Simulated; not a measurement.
# BeS: how the settings move a relaxation, part 2 of 2

Aim: see which settings change the result for BeS, by how much, and at what cost.

Reference level DFT, r2SCAN, PAW with the program's default frozen-core files, scalar-relativistic; relaxation of cell and atoms.

## Step 5: Changed: mp_grid.grid [8, 8, 8], occupations.method cold, occupations.width 0.3, xc_grid 4

The COD entry's cell or inner coordinates are ideal or old and differ from later refinements, so a difference from it is no clean test against experiment.

File input.yaml:

```yaml
crystal:
  lattice:
    - [0.0, 2.425, 2.425]
    - [2.425, 0.0, 2.425]
    - [2.425, 2.425, 0.0]
  atoms:
    - { symbol: Be, position: [0.0, 0.0, 0.0] }
    - { symbol: S, position: [0.75, 0.75, 0.75] }
kpoints:
  mp_grid: { grid: [8, 8, 8] }
scf:
  occupations: { method: cold, width: 0.3 }
hamiltonian:
  xc: r2scan
  pseudopotentials: { kind: paw }
relax:
  f_tol: 0.002
  max_steps: 80
  cell: {}
output:
  forces: true
  stress: true
  write_density: true
  write_potential: true
  elf: true
  volumetric_format: npy
basis:
  xc_grid: 4
```

Launch:

```console
$ dft run input.yaml --threads 1 --pin off --max-ram 3072MiB --backend cpu --events-out ev --progress --plain --runs-dir out
```

The program printed:

```text
Engine: dft
Pseudopotentials: kind: paw
Pseudopotential: Be, paw, valence charge 2, recommended cutoff 500 eV (meta_gga), Be.paw
Pseudopotential: S, paw, valence charge 6, recommended cutoff 500 eV (meta_gga), S.paw
Functional definition: r2SCAN
  parameter k0 = 0.174
  parameter k1 = 0.065
  parameter a1 = 4.9479
  exchange = r2scan_x(k0 = k0, k1 = k1, a1 = a1)
  correlation = r2scan_c
Crystal: 2 atoms, lattice volume = 28.521 Å³
Basis set: ecut = 500 eV, 725 PW (Γ), exchange–correlation on 108×108×108 points (64 copies of the dense FFT grid, shifted against one another)
Bands: 8, of which v1, the nominal top of the filled ones, is band 4 counted from 1 (3 counted from 0)
Symmetry: 24 space group operations
Space group: F-43m (ITA 216), of the structure as read, at distance tolerance 3.1e-5 Å
k-points: 29 of 512 (time reversal used)
Non-local potential: Be, projectors of the file, l = 0: 2, l = 1: 2, l = 2: 1
Non-local potential: S, projectors of the file, l = 0: 2, l = 1: 2, l = 2: 2
PAW form: soft (Blöchl's): semilocal exchange-correlation on the pseudo side does not see the compensation charge
PAW frozen core: Be, regenerated for the run's functional (the file was generated under x = pbe(κ = 0.804, μ = 0.2195149727645171), c = pbe(β = 0.06672455060314922))
PAW frozen core: S, regenerated for the run's functional (the file was generated under x = pbe(κ = 0.804, μ = 0.2195149727645171), c = pbe(β = 0.06672455060314922))
PAW one-centre angular grid: Be, 302 points (default); XC on 255 of its mesh's 2635 points in the sphere
PAW one-centre angular grid: S, 302 points (default); XC on 160 Gauss nodes
Initial density: superposition of atomic densities (neutral atoms: chi_scale 0, normalization atom), corrected by the library's trained network
Initial wavefunctions: pseudopotential atomic-orbital guess
Functional: x = r2scan, c = r2scan; τ floored in thin density (d = 2e-4 eV/Å³)
SCF iter   1: F=—  HF=-1001.520579 eV  |F-HF|=—  |Δ(HF+E_count)|=         —  Δρ=4.79e-3  dr2=5.24e-3  dr2_τ=2.98e-2  ethr=1.77e-3  ⟨swp⟩=5.2  Hψ=1870  notcnv=0
preconditioner: auto → none  [insulator: Δε(μ)=3.468 eV  Ē_g=13.645 eV  σ=0.300 eV  W_gap=1.00  n_scr=0 (ndim 8)  ℏωp=19.7 eV  f_vac=0.000  D(μ)=-0.00/eV (n_scr^D=0)  ε∞_Penn≈3.1]
SCF iter   2: F=—  HF=-1001.594392 eV  |F-HF|=—  |Δ(HF+E_count)|=   7.38e-2  S|Δr|=    0.00e0  Δρ=3.09e-3  dr2=2.14e-3  dr2_τ=2.89e-5  ethr=6.55e-5  ⟨swp⟩=2.0  Hψ=673  notcnv=0
SCF iter   3: F=—  HF=-1001.595005 eV  |F-HF|=—  |Δ(HF+E_count)|=   6.14e-4  S|Δr|=    0.00e0  Δρ=1.49e-3  dr2=9.25e-4  dr2_τ=3.78e-5  ethr=2.68e-5  ⟨swp⟩=2.0  Hψ=344  notcnv=0
SCF iter   4: F=—  HF=-1001.594971 eV  |F-HF|=—  |Δ(HF+E_count)|=   3.41e-5  S|Δr|=    0.00e0  Δρ=4.05e-4  dr2=6.81e-5  dr2_τ=6.49e-7  ethr=1.16e-5  ⟨swp⟩=2.1  Hψ=338  notcnv=0
SCF iter   5: F=—  HF=-1001.594978 eV  |F-HF|=—  |Δ(HF+E_count)|=   6.85e-6  S|Δr|=    0.00e0  Δρ=1.64e-5  dr2=3.73e-8  dr2_τ=6.09e-9  ethr=1.25e-9  ⟨swp⟩=7.9  Hψ=1406  notcnv=0
SCF iter   6: F=-1001.594978 eV  HF=-1001.594978 eV  |F-HF|=4.28e-10  |Δ(HF+E_count)|=   8.94e-8  S|Δr|=    0.00e0  Δρ=1.78e-6  dr2=6.39e-10  dr2_τ=5.26e-11  ethr=4.67e-10  ⟨swp⟩=5.8  Hψ=1197  notcnv=0
SCF 1 converged in 6 iterations: F = -1001.594978 eV  dr2 = 6.39e-10
relax step   1: F+E_penalty+E_count = -1001.59497829 eV  Δ(F+E_penalty+E_count) = +0.000e0 eV  max|allowed force component| = 1.781e-16 eV/Å  Δτ_max = 0.0000 Å  P = +1.146 GPa  Ω = 28.521 Å³  (6 SCF iters, dr2 threshold 1.00e-7 eV, accepted)
Crystal: 2 atoms, lattice volume = 28.718 Å³
Initial density: handed on by an earlier stage of this run
Initial wavefunctions: those handed on with the density
iter 1 solved again at ethr=1.35e-6 eV; its pass at ethr=3.10e-3 eV (dr2=1.08e-4 eV) is discarded
SCF iter   1: F=—  HF=-1001.595797 eV  |F-HF|=—  |Δ(HF+E_count)|=         —  Δρ=5.13e-4  dr2=1.05e-4  dr2_τ=4.66e-5  ethr=1.35e-6  ⟨swp⟩=2.0  Hψ=2016  notcnv=0
preconditioner: auto → none  [insulator: Δε(μ)=3.582 eV  Ē_g=13.599 eV  σ=0.300 eV  W_gap=1.00  n_scr=0 (ndim 8)  ℏωp=19.6 eV  f_vac=0.000  D(μ)=-0.00/eV (n_scr^D=0)  ε∞_Penn≈3.1]
SCF iter   2: F=—  HF=-1001.595941 eV  |F-HF|=—  |Δ(HF+E_count)|=   1.44e-4  S|Δr|=    0.00e0  Δρ=2.19e-4  dr2=1.91e-5  dr2_τ=1.88e-7  ethr=1.31e-6  ⟨swp⟩=2.3  Hψ=355  notcnv=0
SCF iter   3: F=—  HF=-1001.595939 eV  |F-HF|=—  |Δ(HF+E_count)|=   1.14e-6  S|Δr|=    0.00e0  Δρ=6.16e-5  dr2=1.35e-6  dr2_τ=1.70e-7  ethr=2.39e-7  ⟨swp⟩=2.0  Hψ=349  notcnv=0
SCF iter   4: F=-1001.595939 eV  HF=-1001.595939 eV  |F-HF|=2.05e-9  |Δ(HF+E_count)|=   3.97e-7  S|Δr|=    0.00e0  Δρ=1.40e-5  dr2=3.89e-8  dr2_τ=1.26e-9  ethr=2.50e-9  ⟨swp⟩=8.4  Hψ=1173  notcnv=0
SCF 2 converged in 4 iterations: F = -1001.595939 eV  dr2 = 3.89e-8
relax step   2: F+E_penalty+E_count = -1001.59593903 eV  Δ(F+E_penalty+E_count) = -9.607e-4 eV  max|allowed force component| = 4.626e-17 eV/Å  Δτ_max = 0.0000 Å  P = +0.454 GPa  Ω = 28.718 Å³  energy of the carried Pulay correction = -2.003e-5 eV  (4 SCF iters, dr2 threshold 2.00e-7 eV, accepted)
Crystal: 2 atoms, lattice volume = 28.849 Å³
iter 1 solved again at ethr=5.88e-7 eV; its pass at ethr=3.10e-3 eV (dr2=4.71e-5 eV) is discarded
SCF iter   1: F=—  HF=-1001.596052 eV  |F-HF|=—  |Δ(HF+E_count)|=         —  Δρ=3.35e-4  dr2=4.55e-5  dr2_τ=2.01e-5  ethr=5.88e-7  ⟨swp⟩=2.1  Hψ=2017  notcnv=0
preconditioner: auto → none  [insulator: Δε(μ)=3.591 eV  Ē_g=13.572 eV  σ=0.300 eV  W_gap=1.00  n_scr=0 (ndim 8)  ℏωp=19.6 eV  f_vac=0.000  D(μ)=-0.00/eV (n_scr^D=0)  ε∞_Penn≈3.1]
SCF iter   2: F=—  HF=-1001.596114 eV  |F-HF|=—  |Δ(HF+E_count)|=   6.19e-5  S|Δr|=    0.00e0  Δρ=1.43e-4  dr2=8.22e-6  dr2_τ=8.63e-8  ethr=5.68e-7  ⟨swp⟩=2.3  Hψ=355  notcnv=0
SCF iter   3: F=—  HF=-1001.596114 eV  |F-HF|=—  |Δ(HF+E_count)|=   3.57e-7  S|Δr|=    0.00e0  Δρ=4.06e-5  dr2=5.78e-7  dr2_τ=7.51e-8  ethr=1.03e-7  ⟨swp⟩=2.0  Hψ=347  notcnv=0
SCF iter   4: F=-1001.596114 eV  HF=-1001.596114 eV  |F-HF|=6.16e-11  |Δ(HF+E_count)|=   1.63e-7  S|Δr|=    0.00e0  Δρ=9.25e-6  dr2=1.63e-8  dr2_τ=5.35e-10  ethr=2.50e-9  ⟨swp⟩=8.0  Hψ=1164  notcnv=0
SCF 3 converged in 4 iterations: F = -1001.596114 eV  dr2 = 1.63e-8
relax step   3: F+E_penalty+E_count = -1001.59611357 eV  Δ(F+E_penalty+E_count) = -1.745e-4 eV  max|allowed force component| = 3.238e-17 eV/Å  Δτ_max = 0.0000 Å  P = +0.007 GPa  Ω = 28.849 Å³  energy of the carried Pulay correction = -3.321e-5 eV  (4 SCF iters, dr2 threshold 2.00e-7 eV, accepted)
Initial wavefunctions: pseudopotential atomic-orbital guess (no wavefunctions were taken with the density)
iter 1 solved again at ethr=4.03e-7 eV; its pass at ethr=3.10e-3 eV (dr2=3.23e-5 eV) is discarded
SCF iter   1: F=—  HF=-1001.596143 eV  |F-HF|=—  |Δ(HF+E_count)|=         —  Δρ=1.22e-5  dr2=1.96e-8  dr2_τ=6.34e-9  ethr=4.03e-7  ⟨swp⟩=3.0  Hψ=2546  notcnv=0
eigensolver tolerance schedule: the retry pair's looser diagonalisation over-reported the residual by 1641.47 of it (diagonalisation noise at 0.27 of the residual, at the tolerance the schedule requests for it); recorded, not acted on — ethr = c·dr2/N_el stays at c = 1.0e-1
preconditioner: auto → none  [insulator: Δε(μ)=3.589 eV  Ē_g=13.572 eV  σ=0.300 eV  W_gap=1.00  n_scr=0 (ndim 8)  ℏωp=19.6 eV  f_vac=0.000  D(μ)=-0.00/eV (n_scr^D=0)  ε∞_Penn≈3.1]
SCF iter   2: F=—  HF=-1001.596142 eV  |F-HF|=—  |Δ(HF+E_count)|=   8.90e-7  S|Δr|=    0.00e0  Δρ=5.17e-6  dr2=2.11e-9  dr2_τ=1.02e-9  ethr=2.45e-10  ⟨swp⟩=2.2  Hψ=357  notcnv=0
SCF iter   3: F=—  HF=-1001.596142 eV  |F-HF|=—  |Δ(HF+E_count)|=   8.22e-9  S|Δr|=    0.00e0  Δρ=1.96e-6  dr2=3.12e-10  dr2_τ=1.30e-10  ethr=2.64e-11  ⟨swp⟩=2.7  Hψ=355  notcnv=0
SCF iter   4: F=-1001.596142 eV  HF=-1001.596142 eV  |F-HF|=1.71e-12  |Δ(HF+E_count)|=   1.41e-9  S|Δr|=    0.00e0  Δρ=8.39e-8  dr2=1.50e-12  dr2_τ=1.50e-13  ethr=1.00e-12  ⟨swp⟩=4.5  Hψ=1079  notcnv=0
SCF 4 converged in 4 iterations: F = -1001.596142 eV  dr2 = 1.50e-12
relax step   4: F+E_penalty+E_count = -1001.59614165 eV  Δ(F+E_penalty+E_count) = -2.808e-5 eV  max|allowed force component| = 3.469e-17 eV/Å  Δτ_max = 0.0000 Å  P = +0.008 GPa  Ω = 28.849 Å³  stress off target by 7.65e-3 GPa  SCF on the basis re-selected at this cell (its energy is not comparable with the rows above)  (4 SCF iters)
basis re-selected at this cell: Δ(F+E_penalty+E_count) = -2.808e-5 eV, ΔP = +0.000 GPa vs the last step (what re-selecting the basis moved, of the pressure what is left beyond the Pulay correction that the steps carried, after the strain that the cell walked since its last selection, with what the two solves' SCF thresholds leave and, on support functions, any second-order correction that the steps lacked; it is no measure of the basis error at this ecutwfc). This SCF's stress stands 7.65e-3 GPa from its target on what of the cell is left free (relax.cell.stress_tol is 5.00e-2 GPa) and its largest allowed force component is 3.47e-17 eV/Å (relax.f_tol is 2.00e-3 eV/Å): within both
SCF converged after 4 iterations
Stability not checked: this state was not tested for a lower state beside it, because cold or Methfessel-Paxton smearing, or corrected tetrahedra, fill the levels in a way that the test cannot read (fill_not_monotonic; see scf.lower_state_search)
Free energy (F): -1001.596142 eV
Harris-Foulkes:  -1001.596142 eV  (|F-HF|=1.71e-12)
Internal energy: -1001.596142 eV  (E = F + TS)
E sigma→0 (E₀):  -1001.596142 eV
Fermi energy:    7.003281 eV
Step filling:    the computed levels leave a gap of 3.5891 eV = 12.0 smearing widths at the electron count; against every level under it full and every level over it empty, smearing changes F+E_penalty+E_count by +4.16e-19 meV and its σ→0 estimate by -1.92e-16 meV
--- Per-component energies (eV) ---
  E_band       = -2.449290
  E_kinetic    = 127.847632
  E_local      = -116.558812  (includes V_loc(G=0)·N_el)
  E_nonlocal   = 32.283314
  E_hartree    = 36.250399
  E_xc         = -111.195099
  E_vxc        = -117.426916  (∫ρ·V_xc dr)
  E_paw        = -670.424441  (= ΣΔE_a)
  E_vpaw       = -6.404505  (= ΣTr[D̂ρ^β])
  E_aug_tail   = 0.000001  (compensation charges beyond the density's cutoff)
  E_vtau       = 5.309185  (kinetic-family band-sum trace: ∫τ·v_τ [+ j·A + Jᵃ·Aᵃ] dr)
  E_ewald      = -299.677343
  E_core_change = -0.121794  (= ΣΔE_core)
  E_smearing   = 0.000000  (= −TS)
  E_closure    = -0.000000  (closes the sum)
  Σ components = -1001.596142   (vs F -1001.596142, Δ=0.00e0)
--- Forces (eV/Å), atoms counted from 1 ---
  atom   1  Be     0.00000000    -0.00000000     0.00000000
  atom   2  S      0.00000000     0.00000000     0.00000000
  max |Σ_I F_I| component: 9.71e-17 eV/Å
--- Stress (GPa, compression-positive) ---
        0.007648      -0.000000      -0.000000
       -0.000000       0.007648       0.000000
       -0.000000      -0.000000       0.007648
  P = ⅓ Tr σ = 0.0076 GPa (0.076 kbar)
--- Band table (eV; the first three rows and the last of 29) ---
  k-point 0: bands = ["-9.2216", "4.9996", "4.9996", "4.9996", "11.2338", "11.2338", "11.2338", "11.5816"]
  k-point 1: bands = ["-9.0390", "3.7997", "4.8018", "4.8018", "11.2099", "11.5983", "11.5983", "12.8189"]
  k-point 2: bands = ["-8.5370", "1.6548", "4.4022", "4.4022", "11.1387", "12.1497", "12.1497", "14.9938"]
  k-point 28: bands = ["-6.9605", "0.6383", "1.0819", "1.6443", "11.9413", "13.6788", "14.1987", "14.4192"]
--- Relaxed structure (3 steps of the walk, 3 accepted, 1 SCFs on fresh bases) ---
  F+E_penalty+E_count = -1001.59614165 eV   max|allowed force component| = 3.469e-17 eV/Å   (the final SCF, on the basis selected at the relaxed cell)
  cell:  # Å, volume = 28.8486 Å³
    - [-1.0063359764968792e-33, 2.4342495816361107, 2.4342495816361107]
    - [2.4342495816361107, 2.0508872432404754e-33, 2.4342495816361107]
    - [2.4342495816361107, 2.4342495816361107, 2.853408338421531e-33]
  atoms:
    - { symbol: Be, position: [2.0185863678285467e-34, -4.202630634659433e-34, -5.592476986279087e-34] }
    - { symbol: S, position: [0.75, 0.75, 0.75] }
```

Run time: 9.7 s. Hardware: 1 thread of Arm Neoverse V1, shared host; peak memory 0.36 GiB.

Changing the k-point mesh and smearing leaves the energy as it was (+0.1 meV/atom).

## Step 6: Comparison

This closing draws on all 2 parts.

| run | ending | energy change | pressure (GPa) | gap (eV) | force (eV/Å) | cycles | time |
| --- | --- | --- | --- | --- | --- | --- | --- |
| reference | converged | 0 | 0.0 | 3.59 | 0.00 | 18 | 22 s |
| 1: mp_grid.grid [8, 8, 8], occupations.method fixed, dispersion d3bjatm | converged | -120.9 meV/atom (σ→0) (offset of the dispersion model) | 0.0 | 3.56 | 0.00 | 9 | 6 s |
| 2: mp_grid.grid [8, 8, 8], occupations.method cold, occupations.width 0.3, xc_grid 4 | converged | +0.1 meV/atom (σ→0) | 0.0 | 3.59 | 0.00 | 18 | 9.7 s |

Times don't compare one to one where runs were asked for different outputs or read a saved state (see the inputs); cycles may leave out searches for a lower state.

**Reading.** «mp_grid.grid [8, 8, 8], occupations.method cold, occupations.width 0.3, xc_grid 4» moves the energy by +0.1 meV/atom.

These are semilocal Kohn-Sham gaps, which aren't the measured quantity. Such gaps usually fall short of the measured ones.
